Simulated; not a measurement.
# YbAl3 (Pm-3m): seeking the equilibrium cell

Where does the pressure of YbAl3 (Pm-3m) vanish?

Computed with an electronic-structure code (DFT PBE+U (U_eff = 6 eV on Yb 4f), scalar-relativistic, plane waves, PAW, unless a step's input says otherwise).

**Experimental background.**

Q: What does photoemission show at Γ?
A: ARPES on a 20 nm (001) epitaxial film, grown on MgO buffered with LuAl₃ and Al, finds a small electron pocket whose bottom lies 40 ± 5 meV below the Fermi level at 255 K [1, 2]. On cooling, the chemical potential shifts and the pocket rises, until it is empty at about 21 K [1, 2]. A zero-kelvin calculation is therefore to be compared with the empty pocket, not with the 255 K depth.

Q: How large are the Fermi surface sheets?
A: Areas from ARPES on the film, converted to oscillation frequencies, give about (1.0 ± 0.2) × 10⁸ Oe for the large sheet centred at (π, π), and (3.5 ± 1) × 10⁷ Oe for a sheet centred at M, seen with 40.8 eV photons [1, 2]. Earlier quantum oscillation work, quoted in the same study, gives 6.51 × 10⁷ Oe as the highest frequency along (100), and 4.55 × 10⁷ Oe for the β pocket [1, 2].

Q: Do the two methods agree?
A: For the β pocket they agree roughly. For the large sheet the ARPES value is higher; the study suggests that the oscillations may come from a closed orbit at another k_z, while the contour at k_z = 0 may be open [1, 2].

Q: Where are the phonon peaks?
A: Inelastic neutron scattering on co-aligned flux-grown crystals, averaged over crystal orientation, shows peaks near 14 and 22 meV at 5 K, assigned to the acoustic van Hove singularity and the intermediate optic branch [3]. A further phonon peak appears at 32 meV at large Q [3]. These energies belong beside a calculated Q-averaged spectrum, not zone-centre modes.

Q: How heavy are the carriers?
A: Values quoted from earlier work are of order 20 mₑ for de Haas–van Alphen orbits and 40 mJ/mol·K² for the electronic specific heat coefficient [3].

Sources

[1] "Lifshitz transition from valence fluctuations in YbAl3" (2017, arXiv:1710.07651)
[2] "Lifshitz transition from valence fluctuations in YbAl3" (2017, doi:10.1038/s41467-017-00946-1)
[3] "Phonons, Q-dependent Kondo spin fluctuations, and 4$\textit{f}$/phonon resonance in YbAl$_3$" (2020, arXiv:2007.01373)

This is context; the session makes no direct comparison.

## (1) Starting point

It takes space group Pm-3m (No. 221, cubic). Conventional cell: a = 4.292 Å, b = 4.292 Å, c = 4.292 Å, α = 90.00°, β = 90.00°, γ = 90.00°. Around Yb (site symmetry m-3m) lie 12 Al at 3.03 Å. Al (site symmetry 4/mmm) has 4 Yb at 3.03 Å and 8 Al at 3.03 Å as nearest neighbours.

Coordinates:

```cif
data_structure
_symmetry_space_group_name_H-M 'P 1'
_symmetry_Int_Tables_number 1
_cell_length_a 4.2921
_cell_length_b 4.2921
_cell_length_c 4.2921
_cell_angle_alpha 90.000
_cell_angle_beta 90.000
_cell_angle_gamma 90.000
_cell_volume 79.07
loop_
_atom_site_label
_atom_site_type_symbol
_atom_site_fract_x
_atom_site_fract_y
_atom_site_fract_z
_atom_site_occupancy
Yb1 Yb 0.00000 0.00000 0.00000 1
Al1 Al 0.00000 0.50000 0.50000 1
Al2 Al 0.50000 0.50000 0.00000 1
Al3 Al 0.50000 0.00000 0.50000 1
```

## (2) First run, at the start cell

input.yaml

```yaml
crystal:
  lattice:
    - [4.2921, 0.0, 0.0]
    - [0.0, 4.2921, 0.0]
    - [0.0, 0.0, 4.2921]
  atoms:
    - { symbol: Yb, position: [0.0, 0.0, 0.0] }
    - { symbol: Al, position: [0.0, 0.5, 0.5] }
    - { symbol: Al, position: [0.5, 0.5, 0.0] }
    - { symbol: Al, position: [0.5, 0.0, 0.5] }
basis:
  ecutwfc: 420
  ecutrho_ratio: 4
kpoints:
  mp_grid: { grid: [10, 10, 10] }
hamiltonian:
  xc: pbe
  hubbard: { sites: [{ species: Yb, l: f, u_eff: 6.0 }] }
scf:
  occupations: { method: gaussian, width: 0.05 }
output:
  forces: true
  stress: true
  eigenvalues: true
  populations: true
  hubbard: { sites: [{ species: Yb, l: f }] }
```

Command:

```sh
$ dft run input.yaml --threads 4 --pin off --max-ram 10240MiB --backend cpu --events-out ev --progress --plain --runs-dir out
```

The program printed (excerpt; [...] marks lines left out):

```text
Warning: RAYON_NUM_THREADS=4 ignored (pool sized by the plan → 4); use --threads N
Yb: projections on atomic orbitals take those of the free atom [Kr 4d10] 4f14 5s2 5p6 5d0 6s2, of charge +0.00 (hamiltonian.pseudopotentials.projection_atoms); the dataset's partial waves leave at most 1.5e-4 of an orbital's norm unspanned inside its sphere
Al: projections on atomic orbitals take those of the free atom [Ne] 3s2 3p1, of charge +0.00 (hamiltonian.pseudopotentials.projection_atoms); the dataset's partial waves leave at most 3.3e-8 of an orbital's norm unspanned inside its sphere
[...]
Pseudopotentials: kind: paw
Pseudopotential: Yb, paw, valence charge 24, recommended cutoff 420 eV (normal), Yb.paw
Pseudopotential: Al, paw, valence charge 3, recommended cutoff 420 eV (normal), Al.paw
Functional definition: PBE
[...]
Crystal: 4 atoms, lattice volume = 79.070 Å³
Basis set: ecut = 420 eV, 1551 PW (Γ), exchange–correlation on 60×60×60 points (8 copies of the dense FFT grid, shifted against one another)
Bands: 21, of which v1, the nominal top of the filled ones, is band 17 counted from 1 (16 counted from 0)
Symmetry: 48 space group operations
Space group: Pm-3m (ITA 221), of the structure as read, at distance tolerance 4.3e-5 Å
k-points: 56 of 1000
[...]
SCF iter   1: F=—  HF=-15408.368859 eV  |F-HF|=—  |Δ(HF+E_count)|=         —  Δρ=2.44e-2  dr2=8.65e-1  ethr=2.64e-3  ⟨swp⟩=1.0  Hψ=7690  notcnv=0
[...]
SCF converged after 11 iterations
Free energy (F): -15408.174403 eV
[...]
E sigma→0 (E₀):  -15408.173074 eV
Entropy (-TS):   -0.002657 eV (-0.664 meV/atom)
Fermi energy:    9.317760 eV
[...]
--- Forces (eV/Å), atoms counted from 1 ---
  atom   1  Yb     0.00000000    -0.00000000     0.00000000
  atom   2  Al     0.00000000     0.00000000     0.00000000
  atom   3  Al     0.00000000    -0.00000000    -0.00000000
  atom   4  Al    -0.00000000    -0.00000000     0.00000000
[...]
--- Stress (GPa, compression-positive) ---
       -1.437089       0.000000       0.000000
        0.000000      -1.437089      -0.000000
        0.000000      -0.000000      -1.437089
  P = ⅓ Tr σ = -1.4371 GPa (-14.371 kbar)
--- Band table (eV; the first three rows and the last of 56) ---
  k-point 0: bands = ["-40.5723", "-13.0964", "-13.0964", "-13.0964", "0.3190", "7.1141", "7.1141", "7.4248", "7.4248", "7.4248", "7.6291", "7.6291", "7.6291", "7.6693", "8.4979", "8.4979", "8.4979", "11.0954", "12.4142", "12.4142", "12.4142"]
[...]
Occupation matrices written to <dir>
--- Löwdin populations: 4 sites ---
  site symbol       q [e]
     0     Yb     24.6796
     1     Al      2.7492
     2     Al      2.7492
     3     Al      2.7492
  spilling = 0.002209 (of n_electrons = 33.000000)
--- Occupation matrices: 1 shell (run DFT+U table (all-electron-ortho-atomic); ε = 5.81e-5) ---
  Yb0 f_4F: site group Oh (m-3m)
  Yb0 f_4F -      Tr n = 6.9320  λ = 0.987 0.987 0.987 0.992 0.993 0.993 0.993  [3× z(x2-y2) 0.33 (T2u 1.00) T2u(1.00) | xyz 1.00 (A2u 1.00) A2u(1.00) | 3× z3 0.33 (T1u 1.00) T1u(1.00)]
  Tr n, λ and their labels are of the run-group-symmetrised matrices; stabiliser: 96 of 96 elements of G0×{1,Θ} (closed), max defect 5.6e-15 at τ = 1.2e-5
```

It took 23 s on 4 threads of Intel Xeon at 2.50GHz (Skylake/Cascade Lake), shared host; peak memory 0.53 GiB.

This gives: volume 19.767 Å³/atom, pressure -1.44 GPa, a metal on this mesh.

## (3) Next volume, run 2

Changes to input.yaml since step 2:

```diff
@@ -2,5 +2,5 @@
   lattice:
-    - [4.2921, 0.0, 0.0]
-    - [0.0, 4.2921, 0.0]
-    - [0.0, 0.0, 4.2921]
+    - [4.2783490417, 0.0, 0.0]
+    - [0.0, 4.2783490417, 0.0]
+    - [0.0, 0.0, 4.2783490417]
   atoms:
```

Command:

```sh
$ dft run input.yaml --threads 4 --pin off --max-ram 10240MiB --backend cpu --events-out ev --progress --plain --runs-dir out
```

The program printed (excerpt; [...] marks lines left out):

```text
Warning: RAYON_NUM_THREADS=4 ignored (pool sized by the plan → 4); use --threads N
Yb: projections on atomic orbitals take those of the free atom [Kr 4d10] 4f14 5s2 5p6 5d0 6s2, of charge +0.00 (hamiltonian.pseudopotentials.projection_atoms); the dataset's partial waves leave at most 1.5e-4 of an orbital's norm unspanned inside its sphere
Al: projections on atomic orbitals take those of the free atom [Ne] 3s2 3p1, of charge +0.00 (hamiltonian.pseudopotentials.projection_atoms); the dataset's partial waves leave at most 3.3e-8 of an orbital's norm unspanned inside its sphere
[...]
Pseudopotentials: kind: paw
Pseudopotential: Yb, paw, valence charge 24, recommended cutoff 420 eV (normal), Yb.paw
Pseudopotential: Al, paw, valence charge 3, recommended cutoff 420 eV (normal), Al.paw
Functional definition: PBE
[...]
Crystal: 4 atoms, lattice volume = 78.312 Å³
[...]
       -0.000000      -0.870177       0.000000
        0.000000       0.000000      -0.870177
  P = ⅓ Tr σ = -0.8702 GPa (-8.702 kbar)
--- Band table (eV; the first three rows and the last of 56) ---
  k-point 0: bands = ["-40.4521", "-12.9779", "-12.9779", "-12.9779", "0.3843", "7.2197", "7.2197", "7.5308", "7.5308", "7.5308", "7.7387", "7.7387", "7.7387", "7.7806", "8.6137", "8.6137", "8.6137", "11.2078", "12.5227", "12.5227", "12.5227"]
[...]
Occupation matrices written to <dir>
--- Löwdin populations: 4 sites ---
  site symbol       q [e]
     0     Yb     24.6929
     1     Al      2.7446
     2     Al      2.7446
     3     Al      2.7446
  spilling = 0.002224 (of n_electrons = 33.000000)
--- Occupation matrices: 1 shell (run DFT+U table (all-electron-ortho-atomic); ε = 7.29e-4) ---
  Yb0 f_4F: site group Oh (m-3m)
  Yb0 f_4F -      Tr n = 6.9310  λ = 0.987 0.987 0.987 0.992 0.993 0.993 0.993  [3× z(x2-y2) 0.33 (T2u 1.00) T2u(1.00) | 4× z3 0.25 (T1u 0.75) T1u(0.75)]
  Tr n, λ and their labels are of the run-group-symmetrised matrices; stabiliser: 96 of 96 elements of G0×{1,Θ} (closed), max defect 5.7e-15 at τ = 1.5e-4
```

Run time: 23 s. Hardware: 4 threads of Intel Xeon at 2.50GHz (Skylake/Cascade Lake), shared host; peak memory 0.53 GiB.

Read off: volume 19.578 Å³/atom, pressure -0.87 GPa, metallic.

## (4) Next volume, run 3

Changes to input.yaml since step 3:

```diff
@@ -2,5 +2,5 @@
   lattice:
-    - [4.2783490417, 0.0, 0.0]
-    - [0.0, 4.2783490417, 0.0]
-    - [0.0, 0.0, 4.2783490417]
+    - [4.2584157407, 0.0, 0.0]
+    - [0.0, 4.2584157407, 0.0]
+    - [0.0, 0.0, 4.2584157407]
   atoms:
```

Command:

```sh
$ dft run input.yaml --threads 4 --pin off --max-ram 10240MiB --backend cpu --events-out ev --progress --plain --runs-dir out
```

The program printed (excerpt; [...] marks lines left out):

```text
Warning: RAYON_NUM_THREADS=4 ignored (pool sized by the plan → 4); use --threads N
Yb: projections on atomic orbitals take those of the free atom [Kr 4d10] 4f14 5s2 5p6 5d0 6s2, of charge +0.00 (hamiltonian.pseudopotentials.projection_atoms); the dataset's partial waves leave at most 1.5e-4 of an orbital's norm unspanned inside its sphere
Al: projections on atomic orbitals take those of the free atom [Ne] 3s2 3p1, of charge +0.00 (hamiltonian.pseudopotentials.projection_atoms); the dataset's partial waves leave at most 3.3e-8 of an orbital's norm unspanned inside its sphere
[...]
Pseudopotentials: kind: paw
Pseudopotential: Yb, paw, valence charge 24, recommended cutoff 420 eV (normal), Yb.paw
Pseudopotential: Al, paw, valence charge 3, recommended cutoff 420 eV (normal), Al.paw
Functional definition: PBE
[...]
Crystal: 4 atoms, lattice volume = 77.223 Å³
[...]
       -0.000000       0.000000       0.000551
  P = ⅓ Tr σ = 0.0006 GPa (0.006 kbar)
--- Band table (eV; the first three rows and the last of 56) ---
  k-point 0: bands = ["-40.2763", "-12.8047", "-12.8047", "-12.8047", "0.4808", "7.3741", "7.3741", "7.6864", "7.6864", "7.6864", "7.8993", "7.8993", "7.8993", "7.9436", "8.7842", "8.7842", "8.7842", "11.3729", "12.6820", "12.6820", "12.6820"]
[...]
Occupation matrices written to <dir>
--- Löwdin populations: 4 sites ---
  site symbol       q [e]
     0     Yb     24.7125
     1     Al      2.7378
     2     Al      2.7378
     3     Al      2.7378
  spilling = 0.002246 (of n_electrons = 33.000000)
--- Occupation matrices: 1 shell (run DFT+U table (all-electron-ortho-atomic); ε = 3.69e-4) ---
  Yb0 f_4F: site group Oh (m-3m)
  Yb0 f_4F -      Tr n = 6.9295  λ = 0.987 0.987 0.987 0.992 0.992 0.992 0.992  [3× z(x2-y2) 0.33 (T2u 1.00) T2u(1.00) | xyz 1.00 (A2u 1.00) A2u(1.00) | 3× z3 0.33 (T1u 1.00) T1u(1.00)]
  Tr n, λ and their labels are of the run-group-symmetrised matrices; stabiliser: 96 of 96 elements of G0×{1,Θ} (closed), max defect 5.7e-15 at τ = 7.8e-5
```

Wall time 24 s (4 threads of Intel Xeon at 2.50GHz (Skylake/Cascade Lake), shared host); peak memory 0.53 GiB.

Read off: volume 19.306 Å³/atom, pressure 0.00 GPa, no gap.

## (5) The runs together

```tsv
run	functional	volume (Å³/atom)	pressure (GPa)	energy from the first of its functional (meV/atom)	k mesh
1	PBE	19.767	-1.44	0.0	10×10×10
2	PBE	19.578	-0.87	-1.4	10×10×10
3	PBE	19.306	0.00	-2.1	10×10×10
```

## (6) What came out

| quantity | value |
| --- | --- |
| volume | 19.306 Å³/atom |
| pressure | 0.00 GPa |
| conventional cell | a = 4.258 Å, b = 4.258 Å, c = 4.258 Å, α = 90.00°, β = 90.00°, γ = 90.00° |
| gap on the mesh | none (metal) |

In words: The volume went from 19.77 to 19.31 Å³/atom (-2.3 %), where 0.00 GPa is left. Spin polarisation wasn't allowed in this run. Spin–orbit coupling is left out, though the cell holds Yb; it splits the 4f levels.
